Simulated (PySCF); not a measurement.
**Ways to converge the SCF of ZnP (quartet)**

Aim: find out which solver settings change the answer for ZnP (quartet).

The runs use PySCF 2.14.0; each script names its method and basis.

1 further run of the same task is left out (it didn't finish).

## (1) The starting structure

ZnP (quartet): 2 atoms, charge 0, spin multiplicity 4.

Bond lengths: Zn1–P2 2.142 Å.

## (2) The run that the others are compared with

The input, input.py:

```python
from pyscf import gto, scf

mol = gto.M(
    atom='Zn 0 0 0; P 0 0 2.142',
    basis='x2c-svpall',
    charge=0,
    spin=3,
    verbose=4,
)
mf = scf.UHF(mol)
mf = mf.sfx2c1e()
mf.kernel()
mf.stability(internal=True, external=True)
mf.dip_moment()
print('orbital energies (hartree):', [e[max(0, n-3):n+3].round(4) for e, n in zip(mf.mo_energy, mol.nelec)])
```

Launch:

```bash
OMP_NUM_THREADS=1 python input.py
```

Its log is not repeated here.

Base result: E(SCF) = -2135.326386 Eh, 11 cycles, ⟨S²⟩ = 3.770, μ = 1.40 D, internal stable; real -> complex stable; UHF/UKS -> GHF/GKS stable.

The bond length is a typed value, not an optimised one. The quartet is typed in the script; nothing here shows that it is the ground state.

## (3) Convergence threshold 1e-13 hartree

Edit 1 changes convergence threshold: default → 1e-13 hartree.

Changes to input.py since step 2:

```diff
@@ -11,2 +11,3 @@
 mf = mf.sfx2c1e()
+mf.conv_tol = 1e-13
 mf.kernel()
```

Launch:

```bash
OMP_NUM_THREADS=1 python input.py
```

The log of the run:

```text
PySCF version 2.14.0

[INPUT] verbose = 4
[INPUT] num. atoms = 2
[INPUT] num. electrons = 45
[INPUT] charge = 0
[INPUT] spin (= nelec alpha-beta = 2S) = 3
[INPUT] symmetry False subgroup None
[INPUT] Mole.unit = angstrom
[INPUT] Symbol           X                Y                Z      unit          X                Y                Z       unit  Magmom
[INPUT]  1 Zn     0.000000000000   0.000000000000   0.000000000000 AA    0.000000000000   0.000000000000   0.000000000000 Bohr   0.0
[INPUT]  2 P      0.000000000000   0.000000000000   2.142000000000 AA    0.000000000000   0.000000000000   4.047793358818 Bohr   0.0

nuclear repulsion = 111.171682966387
number of shells = 7
number of NR pGTOs = 114
number of NR cGTOs = 54
basis = x2c-svpall
ecp = {}

******** <class 'pyscf.x2c.sfx2c1e.sfX2C1eUHF'> ********
method = sfX2C1eUHF
initial guess = minao
damping factor = 0
level_shift factor = 0
DIIS = <class 'pyscf.scf.diis.CDIIS'>
diis_start_cycle = 1
diis_space = 8
diis_damp = 0
SCF conv_tol = 1e-13
SCF conv_tol_grad = None
SCF max_cycles = 50
direct_scf = True
direct_scf_tol = 1e-13
number electrons alpha = 24  beta = 21

******** <class 'pyscf.x2c.sfx2c1e.SpinFreeX2CHelper'> ********
approx = 1e
xuncontract = 1
Set gradient conv threshold to 3.16228e-07
init E= -2135.34698789959
[... the frontier-level lines of each cycle are left out ...]

cycle= 1 E= -2135.29873351894  delta_E= 0.0483  |g|= 0.164  |ddm|= 1.47
cycle= 2 E= -2135.31730466062  delta_E= -0.0186  |g|= 0.113  |ddm|= 0.422
cycle= 3 E= -2135.32245679589  delta_E= -0.00515  |g|= 0.0331  |ddm|= 0.102
cycle= 4 E= -2135.3250672618  delta_E= -0.00261  |g|= 0.0152  |ddm|= 0.127
cycle= 5 E= -2135.32598984905  delta_E= -0.000923  |g|= 0.00812  |ddm|= 0.0764
cycle= 6 E= -2135.32629056173  delta_E= -0.000301  |g|= 0.00416  |ddm|= 0.0488
cycle= 7 E= -2135.32637862666  delta_E= -8.81e-05  |g|= 0.00138  |ddm|= 0.0346
cycle= 8 E= -2135.32638561677  delta_E= -6.99e-06  |g|= 0.000261  |ddm|= 0.0116
cycle= 9 E= -2135.32638575365  delta_E= -1.37e-07  |g|= 6.09e-05  |ddm|= 0.00121
cycle= 10 E= -2135.32638575987  delta_E= -6.23e-09  |g|= 1.35e-05  |ddm|= 0.00024
cycle= 11 E= -2135.32638576013  delta_E= -2.52e-10  |g|= 2.42e-06  |ddm|= 5.36e-05
cycle= 12 E= -2135.32638576014  delta_E= -1.14e-11  |g|= 6.21e-07  |ddm|= 1.15e-05
cycle= 13 E= -2135.32638576014  delta_E= 1.36e-12  |g|= 1.9e-07  |ddm|= 2.24e-06
cycle= 14 E= -2135.32638576014  delta_E= 4.55e-13  |g|= 6.26e-08  |ddm|= 6.17e-07
cycle= 15 E= -2135.32638576014  delta_E= -9.09e-13  |g|= 2.77e-08  |ddm|= 2.02e-07
cycle= 16 E= -2135.32638576014  delta_E= -1.36e-12  |g|= 1.34e-08  |ddm|= 6.76e-08
cycle= 17 E= -2135.32638576014  delta_E= 2.27e-12  |g|= 8.54e-09  |ddm|= 2.16e-08
cycle= 18 E= -2135.32638576014  delta_E= -9.09e-13  |g|= 7.19e-09  |ddm|= 9.94e-09
cycle= 19 E= -2135.32638576014  delta_E=    0  |g|= 6.88e-09  |ddm|= 9e-09
Extra cycle  E= -2135.32638576014  delta_E= -1.36e-12  |g|= 4.2e-09  |ddm|= 1.98e-08
converged SCF energy = -2135.32638576014  <S^2> = 3.7698795  2S+1 = 4.0099274
uhf_internal: lowest eigs of H = [0.13393273 0.13394853 0.26098223]
<class 'pyscf.x2c.sfx2c1e.sfX2C1eUHF'> wavefunction is stable in the internal stability analysis
uhf_real2complex: lowest eigs of H = [0.09133167 0.09133919 0.17739797]
<class 'pyscf.x2c.sfx2c1e.sfX2C1eUHF'> wavefunction is stable in the real -> complex stability analysis
uhf_external: lowest eigs of H = [4.87562723e-06 1.13014509e-02 3.79599299e-02]
<class 'pyscf.x2c.sfx2c1e.sfX2C1eUHF'> wavefunction is stable in the UHF/UKS -> GHF/GKS stability analysis
Dipole moment(X, Y, Z, Debye):  0.00000, -0.00000, -1.39884
orbital energies (hartree): [array([-0.3739, -0.3739, -0.2676,  0.1609,  0.1609,  0.171 ]), array([-0.7984, -0.6154, -0.3378,  0.038 ,  0.0508,  0.0508])]
```

It took 2.9 s on 1 thread of Arm Neoverse V1, shared host.

This run: E(SCF) = -2135.326386 Eh (no change), 19 cycles, ⟨S²⟩ = 3.770, μ = 1.40 D, internal stable; real -> complex stable; UHF/UKS -> GHF/GKS stable.

## (4) Initial guess mod_huckel

Edit 2 changes initial guess: minao → mod_huckel.

Changes to input.py since step 2:

```diff
@@ -11,2 +11,3 @@
 mf = mf.sfx2c1e()
+mf.init_guess = 'mod_huckel'
 mf.kernel()
```

Launch:

```bash
OMP_NUM_THREADS=1 python input.py
```

The log of the run:

```text
PySCF version 2.14.0

[INPUT] verbose = 4
[INPUT] num. atoms = 2
[INPUT] num. electrons = 45
[INPUT] charge = 0
[INPUT] spin (= nelec alpha-beta = 2S) = 3
[INPUT] symmetry False subgroup None
[INPUT] Mole.unit = angstrom
[INPUT] Symbol           X                Y                Z      unit          X                Y                Z       unit  Magmom
[INPUT]  1 Zn     0.000000000000   0.000000000000   0.000000000000 AA    0.000000000000   0.000000000000   0.000000000000 Bohr   0.0
[INPUT]  2 P      0.000000000000   0.000000000000   2.142000000000 AA    0.000000000000   0.000000000000   4.047793358818 Bohr   0.0

nuclear repulsion = 111.171682966387
number of shells = 7
number of NR pGTOs = 114
number of NR cGTOs = 54
basis = x2c-svpall
ecp = {}

******** <class 'pyscf.x2c.sfx2c1e.sfX2C1eUHF'> ********
method = sfX2C1eUHF
initial guess = mod_huckel
damping factor = 0
level_shift factor = 0
DIIS = <class 'pyscf.scf.diis.CDIIS'>
diis_start_cycle = 1
diis_space = 8
diis_damp = 0
SCF conv_tol = 1e-09
SCF conv_tol_grad = None
SCF max_cycles = 50
direct_scf = True
direct_scf_tol = 1e-13
number electrons alpha = 24  beta = 21

******** <class 'pyscf.x2c.sfx2c1e.SpinFreeX2CHelper'> ********
approx = 1e
xuncontract = 1
Set gradient conv threshold to 3.16228e-05
Initial guess from on-the-fly Huckel, doi:10.1021/acs.jctc.8b01089,
employing the updated GWH rule from doi:10.1021/ja00480a005.
Spherically averaged atomic HF for {'P', 'Zn'}

******** <class 'pyscf.scf.atom_hf.AtomSphAverageRHF'> ********
method = AtomSphAverageRHF
initial guess = minao
damping factor = 0
level_shift factor = 0
DIIS = <class 'pyscf.scf.diis.CDIIS'>
diis_start_cycle = 1
diis_space = 8
diis_damp = 0
SCF conv_tol = 1e-09
SCF conv_tol_grad = None
SCF max_cycles = 50
direct_scf = True
direct_scf_tol = 1e-13
atom = Zn
Set gradient conv threshold to 3.16228e-05
Initial guess from minao.
init E= -1771.62927136647
cycle= 1 E= -1771.67511197952  delta_E= -0.0458  |g|=    0  |ddm|= 0.535
cycle= 2 E= -1771.67644443683  delta_E= -0.00133  |g|=    0  |ddm|= 0.101
cycle= 3 E= -1771.6780915292  delta_E= -0.00165  |g|=    0  |ddm|= 0.073
cycle= 4 E= -1771.67811231532  delta_E= -2.08e-05  |g|=    0  |ddm|= 0.0331
cycle= 5 E= -1771.678112375  delta_E= -5.97e-08  |g|=    0  |ddm|= 0.00163
cycle= 6 E= -1771.67811237525  delta_E= -2.53e-10  |g|=    0  |ddm|= 9.39e-05
Extra cycle  E= -1771.67811237525  delta_E= -4.55e-13  |g|=    0  |ddm|= 1.49e-06
Atomic HF for atom  Zn  converged. SCF energy = -1771.67811237525

******** <class 'pyscf.scf.atom_hf.AtomSphAverageRHF'> ********
method = AtomSphAverageRHF
initial guess = minao
damping factor = 0
level_shift factor = 0
DIIS = <class 'pyscf.scf.diis.CDIIS'>
diis_start_cycle = 1
diis_space = 8
diis_damp = 0
SCF conv_tol = 1e-09
SCF conv_tol_grad = None
SCF max_cycles = 50
direct_scf = True
direct_scf_tol = 1e-13
atom = P
Set gradient conv threshold to 3.16228e-05
Initial guess from minao.
init E= -340.126193480728
cycle= 1 E= -340.156976138465  delta_E= -0.0308  |g|=    0  |ddm|= 0.271
cycle= 2 E= -340.157393004225  delta_E= -0.000417  |g|=    0  |ddm|= 0.101
cycle= 3 E= -340.157411188965  delta_E= -1.82e-05  |g|=    0  |ddm|= 0.011
cycle= 4 E= -340.157412300553  delta_E= -1.11e-06  |g|=    0  |ddm|= 0.00676
cycle= 5 E= -340.157412300854  delta_E= -3.01e-10  |g|=    0  |ddm|= 7.82e-05
Extra cycle  E= -340.157412300855  delta_E= -2.27e-13  |g|=    0  |ddm|= 5.62e-07
Atomic HF for atom  P  converged. SCF energy = -340.157412300855

init E= -2135.23299324576
[... the frontier-level lines of each cycle are left out ...]
cycle= 1 E= -2135.30790079242  delta_E= -0.0749  |g|= 0.0909  |ddm|= 0.828
cycle= 2 E= -2135.31787646726  delta_E= -0.00998  |g|= 0.0634  |ddm|= 0.252
cycle= 3 E= -2135.3212002076  delta_E= -0.00332  |g|= 0.0297  |ddm|= 0.0865
cycle= 4 E= -2135.32460315208  delta_E= -0.0034  |g|= 0.017  |ddm|= 0.136
cycle= 5 E= -2135.32606228152  delta_E= -0.00146  |g|= 0.00764  |ddm|= 0.112
cycle= 6 E= -2135.32633151232  delta_E= -0.000269  |g|= 0.00349  |ddm|= 0.0521
cycle= 7 E= -2135.3263841685  delta_E= -5.27e-05  |g|= 0.000799  |ddm|= 0.032
cycle= 8 E= -2135.32638570661  delta_E= -1.54e-06  |g|= 0.000158  |ddm|= 0.00496
cycle= 9 E= -2135.32638575547  delta_E= -4.89e-08  |g|= 4.49e-05  |ddm|= 0.000847
cycle= 10 E= -2135.3263857599  delta_E= -4.43e-09  |g|= 1.01e-05  |ddm|= 0.000337
cycle= 11 E= -2135.32638576012  delta_E= -2.16e-10  |g|= 2.63e-06  |ddm|= 7.45e-05
Extra cycle  E= -2135.32638576013  delta_E= -8.64e-12  |g|= 1.32e-06  |ddm|= 1.12e-05
converged SCF energy = -2135.32638576013  <S^2> = 3.7698797  2S+1 = 4.0099275
uhf_internal: lowest eigs of H = [0.13392644 0.13392811 0.26094782]
<class 'pyscf.x2c.sfx2c1e.sfX2C1eUHF'> wavefunction is stable in the internal stability analysis
uhf_real2complex: lowest eigs of H = [0.09133156 0.09133894 0.17739699]
<class 'pyscf.x2c.sfx2c1e.sfX2C1eUHF'> wavefunction is stable in the real -> complex stability analysis
uhf_external: lowest eigs of H = [6.99117550e-06 1.13006609e-02 3.77658238e-02]
<class 'pyscf.x2c.sfx2c1e.sfX2C1eUHF'> wavefunction is stable in the UHF/UKS -> GHF/GKS stability analysis
Dipole moment(X, Y, Z, Debye):  0.00000, -0.00000, -1.39885
orbital energies (hartree): [array([-0.3739, -0.3739, -0.2676,  0.1609,  0.1609,  0.171 ]), array([-0.7984, -0.6154, -0.3378,  0.038 ,  0.0508,  0.0508])]
```

Run time: 2.8 s. Hardware: 1 thread of Arm Neoverse V1, shared host.

Result: E(SCF) = -2135.326386 Eh (no change), 11 cycles, ⟨S²⟩ = 3.770, μ = 1.40 D, internal stable; real -> complex stable; UHF/UKS -> GHF/GKS stable.

[end of part 1 of 2]
